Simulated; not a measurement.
# InP: energy over the lattice constants a and c

How does the energy of InP (P6_3mc, No. 186; 4 atoms in the cell) change over two coordinates at once? A grid of runs gives the map.

Program: an electronic-structure code. Level of theory: DFT LDA, scalar-relativistic, plane waves, PAW. These are calculated values, not measurements.

17 further runs of the same task are left out: 17 set aside as unsound or not needed.

## Step 1: Starting point

It takes space group P6_3mc (No. 186, hexagonal). The conventional cell has a = 4.111 Å, b = 4.111 Å, c = 6.754 Å, α = 90.00°, β = 90.00°, γ = 120.00°. In (site symmetry 3m) has 4 P at 2.52 to 2.53 Å as nearest neighbours. P (site symmetry 3m) is surrounded by 4 In at 2.52 to 2.53 Å.

Structure file:

```cif
data_structure
_symmetry_space_group_name_H-M 'P 1'
_symmetry_Int_Tables_number 1
_cell_length_a 4.1109
_cell_length_b 4.1109
_cell_length_c 6.7544
_cell_angle_alpha 90.000
_cell_angle_beta 90.000
_cell_angle_gamma 120.000
_cell_volume 98.85
loop_
_atom_site_label
_atom_site_type_symbol
_atom_site_fract_x
_atom_site_fract_y
_atom_site_fract_z
_atom_site_occupancy
In1 In 0.66667 0.33333 0.50033 1
In2 In 0.33333 0.66667 0.00033 1
P1 P 0.66667 0.33333 0.87467 1
P2 P 0.33333 0.66667 0.37467 1
```

It goes back to an entry of the Materials Project, which need not be the stable form.

It is the result of an earlier relaxation at this level (volume 24.71 Å³/atom; gap on the mesh: 0.64 eV).

## Step 2: Plan of the scan

The energy is mapped over the lattice constants a and c of the conventional cell.

The axes are (1) lattice constant a (and b): 7 values from 3.905 to 4.316 Å; (2) lattice constant c: 7 values from 6.417 to 7.092 Å.

Nothing else is relaxed (fractional coordinates fixed). Energies count from the relaxed crystal. Points are written as (first, second).

Of the runs on the grid, 8 are shown in the steps below; the others differ only in the two coordinates.

## Step 3: The run at (4.179 Å, 7.092 Å)

Input file input.yaml:

```yaml
crystal:
  lattice:
    - [4.1795, 0.0, 0.0]
    - [-2.08975, 3.6195531751, 0.0]
    - [0.0, 0.0, 7.0921]
  atoms:
    - { symbol: In, position: [0.6666666667, 0.3333333333, 0.5003281231] }
    - { symbol: In, position: [0.3333333333, 0.6666666667, 0.0003281231] }
    - { symbol: P, position: [0.6666666667, 0.3333333333, 0.8746728769] }
    - { symbol: P, position: [0.3333333333, 0.6666666667, 0.3746728769] }
basis:
  ecutwfc: 420
kpoints:
  mp_grid: { grid: [9, 9, 4] }
hamiltonian:
  xc: lda
  pseudopotentials: { kind: paw, paw: { folder: soft_1 } }
scf:
  occupations: { method: gaussian, width: 0.05 }
output:
  forces: true
  stress: true
  eigenvalues: true
```

Command:

```bash
dft run input.yaml --threads 1 --pin off --max-ram 2048MiB --backend cpu --events-out ev --progress --plain --runs-dir out
```

What it wrote, cut to the lines that bear on the results:

```text
Warning: <dir> the record states the generating functional pbe (its physics header spells it `PBE`), which answers neither for hamiltonian.xc's functional nor for the lda family's — results may be inconsistent (PPs are generated against a specific XC)
[...]
Warning: RAYON_NUM_THREADS=1 ignored (pool sized by the plan → 1); use --threads N
[...]
Pseudopotentials: kind: paw
Pseudopotential: In, paw, valence charge 13, recommended cutoff 420 eV (normal), <dir>
Pseudopotential: P, paw, valence charge 5, recommended cutoff 420 eV (normal), <dir>
Functional definition: SPW92
[...]
Crystal: 4 atoms, lattice volume = 107.289 Å³
Basis set: ecut = 420 eV, 2057 PW (Γ)
Bands: 22, of which v1, the nominal top of the filled ones, is band 18 counted from 1 (17 counted from 0)
Symmetry: 12 space group operations
Space group: P63mc (ITA 186), of the structure as read, at distance tolerance 4.8e-5 Å
k-points: 36 of 324 (time reversal used)
[...]
SCF iter   1: F=—  HF=-12367.479474 eV  |F-HF|=—  |Δ(HF+E_count)|=         —  Δρ=2.99e-2  dr2=1.44e0  ethr=3.10e-3  ⟨swp⟩=6.9  Hψ=4202  notcnv=0
[...]
SCF iter   7: F=-12367.022825 eV  HF=-12367.022825 eV  |F-HF|=4.59e-8  |Δ(HF+E_count)|=   1.04e-6  Δρ=6.94e-6  dr2=7.79e-8  ethr=2.78e-10  ⟨swp⟩=9.1  Hψ=4337  notcnv=0
[...]
SCF converged after 7 iterations
Free energy (F): -12367.022825 eV
[...]
E sigma→0 (E₀):  -12367.022810 eV
Entropy (-TS):   -0.000030 eV (-0.007 meV/atom)
Fermi energy:    6.137236 eV
[...]
--- Forces (eV/Å), atoms counted from 1 ---
  atom   1  In    -0.00000000     0.00000000     0.14728861
  atom   2  In     0.00000000    -0.00000000     0.14728861
  atom   3  P     -0.00000000     0.00000000    -0.14728369
  atom   4  P      0.00000000    -0.00000000    -0.14728369
[...]
--- Stress (GPa, compression-positive) ---
       -3.536188       0.000000      -0.000000
        0.000000      -3.536188       0.000000
       -0.000000       0.000000      -7.052762
  P = ⅓ Tr σ = -4.7084 GPa (-47.084 kbar)
--- Band table (eV; the first three rows and the last of 36) ---
  k-point 0: bands = ["-8.1467", "-8.0718", "-8.0718", "-8.0640", "-8.0557", "-8.0557", "-7.9568", "-7.9568", "-7.9330", "-7.9330", "-5.1556", "-3.7422", "0.5024", "5.1981", "5.1981", "5.8408", "6.0597", "6.0597", "6.2046", "7.1890", "9.8791", "9.9936"]
[...]
```

Run time: 6.7 s. Hardware: 1 thread of AMD EPYC 7R43 (Zen 3), shared host; peak memory 0.39 GiB.

That is 41 meV/atom from the zero.

## Step 4: Grid point (4.248 Å, 6.417 Å)

Changes to input.yaml since step 3:

```diff
@@ -2,5 +2,5 @@
   lattice:
-    - [4.1795, 0.0, 0.0]
-    - [-2.08975, 3.6195531751, 0.0]
-    - [0.0, 0.0, 7.0921]
+    - [4.248, 0.0, 0.0]
+    - [-2.124, 3.6788759153, 0.0]
+    - [0.0, 0.0, 6.4166]
   atoms:
@@ -23 +23,5 @@
   eigenvalues: true
+  write_density: true
+  write_potential: true
+  elf: true
+  volumetric_format: npy
```

Command:

```bash
dft run input.yaml --threads 1 --pin off --max-ram 2048MiB --backend cpu --events-out ev --progress --plain --runs-dir out
```

What it wrote, cut to the lines that bear on the results:

```text
[...]
SCF converged after 8 iterations
Free energy (F): -12366.950646 eV
[...]
E sigma→0 (E₀):  -12366.950646 eV
Fermi energy:    7.076543 eV
[...]
--- Forces (eV/Å), atoms counted from 1 ---
  atom   1  In    -0.00000000     0.00000000    -1.01390886
  atom   2  In     0.00000000    -0.00000000    -1.01390886
  atom   3  P      0.00000000     0.00000000     1.01390796
  atom   4  P     -0.00000000    -0.00000000     1.01390796
[...]
--- Stress (GPa, compression-positive) ---
       -4.646728       0.000000      -0.000000
       -0.000000      -4.646728       0.000000
        0.000000      -0.000000       9.108132
  P = ⅓ Tr σ = -0.0618 GPa (-0.618 kbar)
--- Band table (eV; the first three rows and the last of 36) ---
  k-point 0: bands = ["-7.5942", "-7.4414", "-7.3541", "-7.3541", "-7.3175", "-7.3175", "-7.2498", "-7.2498", "-7.2058", "-7.2058", "-4.7775", "-2.5941", "0.8818", "5.4652", "5.4652", "6.8082", "6.8292", "6.8292", "7.3204", "7.4483", "10.3435", "10.3435"]
[...]
```

Wall time 9 s (1 thread of AMD EPYC 7R43 (Zen 3), shared host); peak memory 0.39 GiB.

Density in a lattice plane of the grid's cell (edges 4.25 and 6.42 Å, at 0.333 of the third edge), which holds In and P.

Values in e/Å³, 12 rows by 8 columns:
```
0.22 0.15 0.16 0.29 0.68 0.36 0.53 0.55
0.16 0.08 0.09 0.23 0.63 0.37 0.52 0.49
0.09 0.04 0.05 0.13 0.40 0.74 0.65 0.28
0.06 0.03 0.03 0.09 0.28 0.54 0.48 0.20
0.10 0.06 0.07 0.15 0.84 4.00 2.98 0.43
0.18 0.14 0.14 0.26 2.14 9.08 6.86 0.89
0.22 0.21 0.21 0.25 0.83 3.95 2.93 0.45
0.16 0.19 0.18 0.15 0.19 0.31 0.28 0.16
0.09 0.11 0.11 0.08 0.06 0.06 0.06 0.06
0.06 0.09 0.08 0.06 0.04 0.04 0.04 0.05
0.10 0.13 0.13 0.10 0.12 0.15 0.14 0.11
0.18 0.20 0.19 0.21 0.38 0.55 0.51 0.30
```
Columns run along the first of these edges and rows up along the second, over one cell in 8 and 12 even steps from the bottom left corner. Atoms in the plane (fractional): In at (0.67, 0.50), P at (0.67, 0.87).

ELF in the same plane.

Values, 12 rows by 8 columns:
```
0.52 0.22 0.27 0.69 0.83 0.11 0.33 0.85
0.51 0.18 0.25 0.65 0.75 0.12 0.28 0.77
0.28 0.06 0.10 0.43 0.76 0.87 0.85 0.68
0.13 0.03 0.05 0.20 0.34 0.33 0.33 0.33
0.20 0.17 0.17 0.22 0.25 0.10 0.15 0.24
0.34 0.50 0.47 0.27 0.20 0.01 0.03 0.24
0.52 0.65 0.64 0.39 0.24 0.11 0.15 0.23
0.52 0.59 0.58 0.44 0.24 0.25 0.23 0.28
0.28 0.41 0.38 0.23 0.12 0.12 0.11 0.14
0.13 0.23 0.20 0.10 0.06 0.06 0.06 0.06
0.20 0.22 0.21 0.22 0.39 0.50 0.48 0.32
0.33 0.22 0.23 0.48 0.80 0.77 0.79 0.75
```
Columns run along the first of these edges and rows up along the second, over one cell in 8 and 12 even steps from the bottom left corner. Atoms in the plane (fractional): In at (0.67, 0.50), P at (0.67, 0.87).

Both are smooth fields of the valence electrons: close to the nuclei they are not physical.

The highest ELF values outside the cores: 0.89 on the P–In line, 0.9 Å from P; 0.89 in the shell around P, 0.8 Å from P.

On the map this point reads 59 meV/atom.

## Step 5: The run at (4.042 Å, 6.529 Å)

Changes to input.yaml since step 4:

```diff
@@ -2,5 +2,5 @@
   lattice:
-    - [4.248, 0.0, 0.0]
-    - [-2.124, 3.6788759153, 0.0]
-    - [0.0, 0.0, 6.4166]
+    - [4.0424, 0.0, 0.0]
+    - [-2.0212, 3.5008210923, 0.0]
+    - [0.0, 0.0, 6.5292]
   atoms:
@@ -23,5 +23 @@
   eigenvalues: true
-  write_density: true
-  write_potential: true
-  elf: true
-  volumetric_format: npy
```

Command:

```bash
dft run input.yaml --threads 1 --pin off --max-ram 2048MiB --backend cpu --events-out ev --progress --plain --runs-dir out
```

What it wrote, cut to the lines that bear on the results:

```text
[...]
SCF converged after 8 iterations
Free energy (F): -12367.069626 eV
[...]
E sigma→0 (E₀):  -12367.069626 eV
Fermi energy:    8.484614 eV
[...]
--- Forces (eV/Å), atoms counted from 1 ---
  atom   1  In     0.00000000     0.00000000    -0.21297542
  atom   2  In    -0.00000000    -0.00000000    -0.21297542
  atom   3  P      0.00000000     0.00000000     0.21297832
  atom   4  P     -0.00000000    -0.00000000     0.21297832
[...]
--- Stress (GPa, compression-positive) ---
        4.520551      -0.000000      -0.000000
       -0.000000       4.520551      -0.000000
        0.000000       0.000000       7.880168
  P = ⅓ Tr σ = 5.6404 GPa (56.404 kbar)
--- Band table (eV; the first three rows and the last of 36) ---
  k-point 0: bands = ["-6.6634", "-6.4862", "-6.4609", "-6.4609", "-6.4281", "-6.4281", "-6.2983", "-6.2983", "-6.2486", "-6.2486", "-4.2732", "-2.1189", "1.5709", "6.6986", "6.6986", "7.8684", "7.9558", "7.9558", "9.0118", "9.0670", "11.6906", "11.6906"]
[...]
```

It took 6 s on 1 thread of AMD EPYC 7R43 (Zen 3), shared host; peak memory 0.38 GiB.

On the map this point reads 29 meV/atom.

## Step 6: Point (3.974 Å, 6.417 Å)

Changes to input.yaml since step 5:

```diff
@@ -2,5 +2,5 @@
   lattice:
-    - [4.0424, 0.0, 0.0]
-    - [-2.0212, 3.5008210923, 0.0]
-    - [0.0, 0.0, 6.5292]
+    - [3.9739, 0.0, 0.0]
+    - [-1.98695, 3.4414983521, 0.0]
+    - [0.0, 0.0, 6.4166]
   atoms:
```

Command:

```bash
dft run input.yaml --threads 1 --pin off --max-ram 2048MiB --backend cpu --events-out ev --progress --plain --runs-dir out
```

What it wrote, cut to the lines that bear on the results:

```text
[...]
SCF converged after 8 iterations
Free energy (F): -12366.829238 eV
[...]
E sigma→0 (E₀):  -12366.829238 eV
Fermi energy:    9.305438 eV
[...]
--- Forces (eV/Å), atoms counted from 1 ---
  atom   1  In     0.00000000     0.00000000    -0.25247736
  atom   2  In    -0.00000000    -0.00000000    -0.25247736
  atom   3  P     -0.00000000     0.00000000     0.25247904
  atom   4  P      0.00000000    -0.00000000     0.25247904
[...]
--- Stress (GPa, compression-positive) ---
        9.791042       0.000000       0.000000
       -0.000000       9.791042      -0.000000
        0.000000      -0.000000      13.884814
  P = ⅓ Tr σ = 11.1556 GPa (111.556 kbar)
--- Band table (eV; the first three rows and the last of 36) ---
  k-point 0: bands = ["-6.1209", "-5.9079", "-5.8778", "-5.8778", "-5.8391", "-5.8391", "-5.6886", "-5.6886", "-5.6295", "-5.6295", "-3.9416", "-1.5757", "1.9929", "7.3470", "7.3470", "8.6115", "8.7015", "8.7015", "9.9080", "10.0470", "12.4071", "12.4071"]
[...]
```

It took 5.8 s on 1 thread of AMD EPYC 7R43 (Zen 3), shared host; peak memory 0.41 GiB.

Energy on the map's scale: 89 meV/atom.

[end of part 1 of 2]
